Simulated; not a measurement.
# Tl3Cu: single points about a listed cell, part 2 of 2

How do energy, forces, pressure and gap of Tl3Cu change under further strains and shifts, swapped elements, distortions that keep the symmetry, other functionals? Each case is one self-consistent run.

DFT PBE, scalar-relativistic, plane waves, PAW.

## (5) A distortion of lower symmetry

The change: strain xx, yy, zz, yz, xz, xy = +2.2, +2.2, +3.7, +0.0, +0.0, +0.0 %.

File input.yaml:

```yaml
crystal:
  lattice:
    - [4.823036115, 0.0, 0.0]
    - [0.0, 4.823036115, 0.0]
    - [0.0, 0.0, 4.893791085]
  atoms:
    - { symbol: Tl, position: [0.0, 0.5, 0.5] }
    - { symbol: Tl, position: [0.5, 0.0, 0.5] }
    - { symbol: Tl, position: [0.5, 0.5, 0.0] }
    - { symbol: Cu, position: [0.0, 0.0, 0.0] }
basis:
  ecutwfc: 420
kpoints:
  mp_grid: { grid: [8, 8, 8] }
hamiltonian:
  xc: pbe
scf:
  occupations: { method: gaussian, width: 0.1 }
output:
  forces: true
  stress: true
  eigenvalues: true
```

Command:

```console
dft run input.yaml --threads 1 --pin off --max-ram 1331MiB --backend cpu --events-out ev --progress --plain --runs-dir out
```

Standard output, shortened:

```text
Warning: RAYON_NUM_THREADS=1 ignored (pool sized by the plan → 1); use --threads N
[...]
Pseudopotentials: kind: paw
Pseudopotential: Tl, paw, valence charge 13, recommended cutoff 420 eV (normal), Tl.paw
Pseudopotential: Cu, paw, valence charge 19, recommended cutoff 420 eV (normal), Cu.paw
Functional definition: PBE
[...]
Crystal: 4 atoms, lattice volume = 113.838 Å³
Basis set: ecut = 420 eV, 2205 PW (Γ), exchange–correlation on 72×72×72 points (8 copies of the dense FFT grid, shifted against one another)
Bands: 35, of which v1, the nominal top of the filled ones, is band 29 counted from 1 (28 counted from 0)
Symmetry: 16 space group operations
Space group: P4/mmm (ITA 123), of the structure as read, at distance tolerance 4.8e-5 Å
k-points: 75 of 512
[...]
SCF iter   1: F=—  HF=-40956.396607 eV  |F-HF|=—  |Δ(HF+E_count)|=         —  Δρ=1.70e-3  dr2=4.56e-3  ethr=1.77e-3  ⟨swp⟩=6.6  Hψ=10163  notcnv=0
[...]
SCF iter   7: F=-40956.397505 eV  HF=-40956.397505 eV  |F-HF|=1.81e-8  |Δ(HF+E_count)|=   6.94e-8  Δρ=5.11e-6  dr2=5.08e-8  ethr=1.72e-10  ⟨swp⟩=7.1  Hψ=11215  notcnv=0
[...]
SCF converged after 7 iterations
Free energy (F): -40956.397505 eV
[...]
E sigma→0 (E₀):  -40956.393820 eV
Entropy (-TS):   -0.007370 eV (-1.842 meV/atom)
Fermi energy:    9.112463 eV
[...]
--- Forces (eV/Å), atoms counted from 1 ---
  atom   1  Tl     0.00000000     0.00000000     0.00000000
  atom   2  Tl     0.00000000     0.00000000     0.00000000
  atom   3  Tl     0.00000000    -0.00000000     0.00000000
  atom   4  Cu     0.00000000     0.00000000     0.00000000
[...]
--- Stress (GPa, compression-positive) ---
       -2.046537       0.000000       0.000000
        0.000000      -2.046537       0.000000
        0.000000       0.000000      -2.200530
  P = ⅓ Tr σ = -2.0979 GPa (-20.979 kbar)
--- Band table (eV; the first three rows and the last of 75) ---
[...]
```

Run time: 25 s. Hardware: 1 thread of an x86-64 CPU, shared host; peak memory 0.52 GiB.

## (6) A change within the space group

The change: strain xx, yy, zz, yz, xz, xy = -2.2, -2.2, -2.2, +0.0, +0.0, +0.0 %.

input.yaml, as its differences from that of step 5:

```diff
@@ -2,5 +2,5 @@
   lattice:
-    - [4.823036115, 0.0, 0.0]
-    - [0.0, 4.823036115, 0.0]
-    - [0.0, 0.0, 4.893791085]
+    - [4.6150636732, 0.0, 0.0]
+    - [0.0, 4.6150636732, 0.0]
+    - [0.0, 0.0, 4.6150636732]
   atoms:
@@ -13,3 +13,3 @@
 kpoints:
-  mp_grid: { grid: [8, 8, 8] }
+  mp_grid: { grid: [10, 10, 10] }
 hamiltonian:
```

Command:

```console
dft run input.yaml --threads 1 --pin off --max-ram 1331MiB --backend cpu --events-out ev --progress --plain --runs-dir out
```

Standard output, shortened:

```text
Warning: RAYON_NUM_THREADS=1 ignored (pool sized by the plan → 1); use --threads N
[...]
Pseudopotentials: kind: paw
Pseudopotential: Tl, paw, valence charge 13, recommended cutoff 420 eV (normal), Tl.paw
Pseudopotential: Cu, paw, valence charge 19, recommended cutoff 420 eV (normal), Cu.paw
Functional definition: PBE
[...]
Crystal: 4 atoms, lattice volume = 98.295 Å³
Basis set: ecut = 420 eV, 1935 PW (Γ), exchange–correlation on 64×64×64 points (8 copies of the dense FFT grid, shifted against one another)
Bands: 35, of which v1, the nominal top of the filled ones, is band 29 counted from 1 (28 counted from 0)
Symmetry: 48 space group operations
Space group: Pm-3m (ITA 221), of the structure as read, at distance tolerance 4.6e-5 Å
k-points: 56 of 1000
[...]
SCF iter   1: F=—  HF=-40956.386608 eV  |F-HF|=—  |Δ(HF+E_count)|=         —  Δρ=1.14e-3  dr2=2.20e-3  ethr=1.77e-3  ⟨swp⟩=6.6  Hψ=7804  notcnv=0  defer=1
[...]
SCF iter   7: F=-40956.387617 eV  HF=-40956.387617 eV  |F-HF|=2.87e-8  |Δ(HF+E_count)|=   3.90e-8  Δρ=5.38e-6  dr2=5.24e-8  ethr=1.72e-10  ⟨swp⟩=6.0  Hψ=8227  notcnv=0
[...]
SCF converged after 7 iterations
Free energy (F): -40956.387617 eV
[...]
E sigma→0 (E₀):  -40956.383041 eV
Entropy (-TS):   -0.009153 eV (-2.288 meV/atom)
Fermi energy:    11.095311 eV
[...]
--- Forces (eV/Å), atoms counted from 1 ---
  atom   1  Tl     0.00000000     0.00000000    -0.00000000
  atom   2  Tl     0.00000000    -0.00000000    -0.00000000
  atom   3  Tl     0.00000000     0.00000000     0.00000000
  atom   4  Cu    -0.00000000    -0.00000000    -0.00000000
[...]
--- Stress (GPa, compression-positive) ---
        2.477635      -0.000000       0.000000
       -0.000000       2.477635      -0.000000
        0.000000       0.000000       2.477635
  P = ⅓ Tr σ = 2.4776 GPa (24.776 kbar)
--- Band table (eV; the first three rows and the last of 56) ---
[...]
```

It took 17 s on 1 thread of an x86-64 CPU, shared host; peak memory 0.46 GiB.

## (7) A distortion that keeps the symmetry


input.yaml, as its differences from that of step 6:

```diff
@@ -2,5 +2,5 @@
   lattice:
-    - [4.6150636732, 0.0, 0.0]
-    - [0.0, 4.6150636732, 0.0]
-    - [0.0, 0.0, 4.6150636732]
+    - [4.7191206491, 0.0, 0.0]
+    - [0.0, 4.7191206491, 0.0]
+    - [0.0, 0.0, 4.7191206491]
   atoms:
```

Command:

```console
dft run input.yaml --threads 1 --pin off --max-ram 1331MiB --backend cpu --events-out ev --progress --plain --runs-dir out
```

Standard output, shortened:

```text
Warning: RAYON_NUM_THREADS=1 ignored (pool sized by the plan → 1); use --threads N
[...]
Pseudopotentials: kind: paw
Pseudopotential: Tl, paw, valence charge 13, recommended cutoff 420 eV (normal), Tl.paw
Pseudopotential: Cu, paw, valence charge 19, recommended cutoff 420 eV (normal), Cu.paw
Functional definition: PBE
[...]
Crystal: 4 atoms, lattice volume = 105.095 Å³
Basis set: ecut = 420 eV, 2103 PW (Γ), exchange–correlation on 64×64×64 points (8 copies of the dense FFT grid, shifted against one another)
Bands: 35, of which v1, the nominal top of the filled ones, is band 29 counted from 1 (28 counted from 0)
Symmetry: 48 space group operations
Space group: Pm-3m (ITA 221), of the structure as read, at distance tolerance 4.7e-5 Å
k-points: 56 of 1000
[...]
SCF iter   1: F=—  HF=-40956.434350 eV  |F-HF|=—  |Δ(HF+E_count)|=         —  Δρ=1.17e-3  dr2=2.84e-3  ethr=1.77e-3  ⟨swp⟩=6.5  Hψ=7697  notcnv=0
[...]
SCF iter   7: F=-40956.435264 eV  HF=-40956.435264 eV  |F-HF|=3.50e-8  |Δ(HF+E_count)|=   4.28e-8  Δρ=5.22e-6  dr2=5.91e-8  ethr=1.72e-10  ⟨swp⟩=7.1  Hψ=7468  notcnv=0
[...]
SCF converged after 7 iterations
Free energy (F): -40956.435264 eV
[...]
E sigma→0 (E₀):  -40956.431037 eV
Entropy (-TS):   -0.008455 eV (-2.114 meV/atom)
Fermi energy:    10.119656 eV
[...]
--- Forces (eV/Å), atoms counted from 1 ---
  atom   1  Tl     0.00000000     0.00000000     0.00000000
  atom   2  Tl     0.00000000    -0.00000000    -0.00000000
  atom   3  Tl     0.00000000    -0.00000000     0.00000000
  atom   4  Cu    -0.00000000    -0.00000000    -0.00000000
[...]
--- Stress (GPa, compression-positive) ---
       -0.065374       0.000000       0.000000
        0.000000      -0.065374      -0.000000
        0.000000      -0.000000      -0.065374
  P = ⅓ Tr σ = -0.0654 GPa (-0.654 kbar)
--- Band table (eV; the first three rows and the last of 56) ---
[...]
```

Wall time 18 s (1 thread of an x86-64 CPU, shared host); peak memory 0.47 GiB.

## (8) Summary of results

This closing draws on all 2 parts.

| step | case | energy (meV/atom) | pressure (GPa) | largest force (eV/Å) | gap on the mesh (eV) |
| --- | --- | --- | --- | --- | --- |
| 2 | another functional, on a distorted cell: LDA | n/a | -1.9 | 0.00 | 0.00 |
| 4 | one element swapped, cell strained: Cu → Cr | n/a | -1.4 | 0.00 | 0.00 |
| 5 | a distortion of lower symmetry | +0.0 | -2.1 | 0.00 | 0.00 |
| 6 | a change within the space group | +2.7* | 2.5 | 0.00 | 0.00 |
| 7 | a distortion that keeps the symmetry | -9.3* | -0.1 | 0.00 | 0.00 |

Energies are counted from step 5, with the smearing taken to zero; a star marks another k mesh, which can shift energies by itself, so starred rows don't rank against the others. Other atoms or functionals have another zero of energy (n/a). A gap of 0.00 means none on the mesh at this level.

The distorted cells of the listed formula and level show no gap on the mesh. Spin-orbit coupling is left out for Tl.
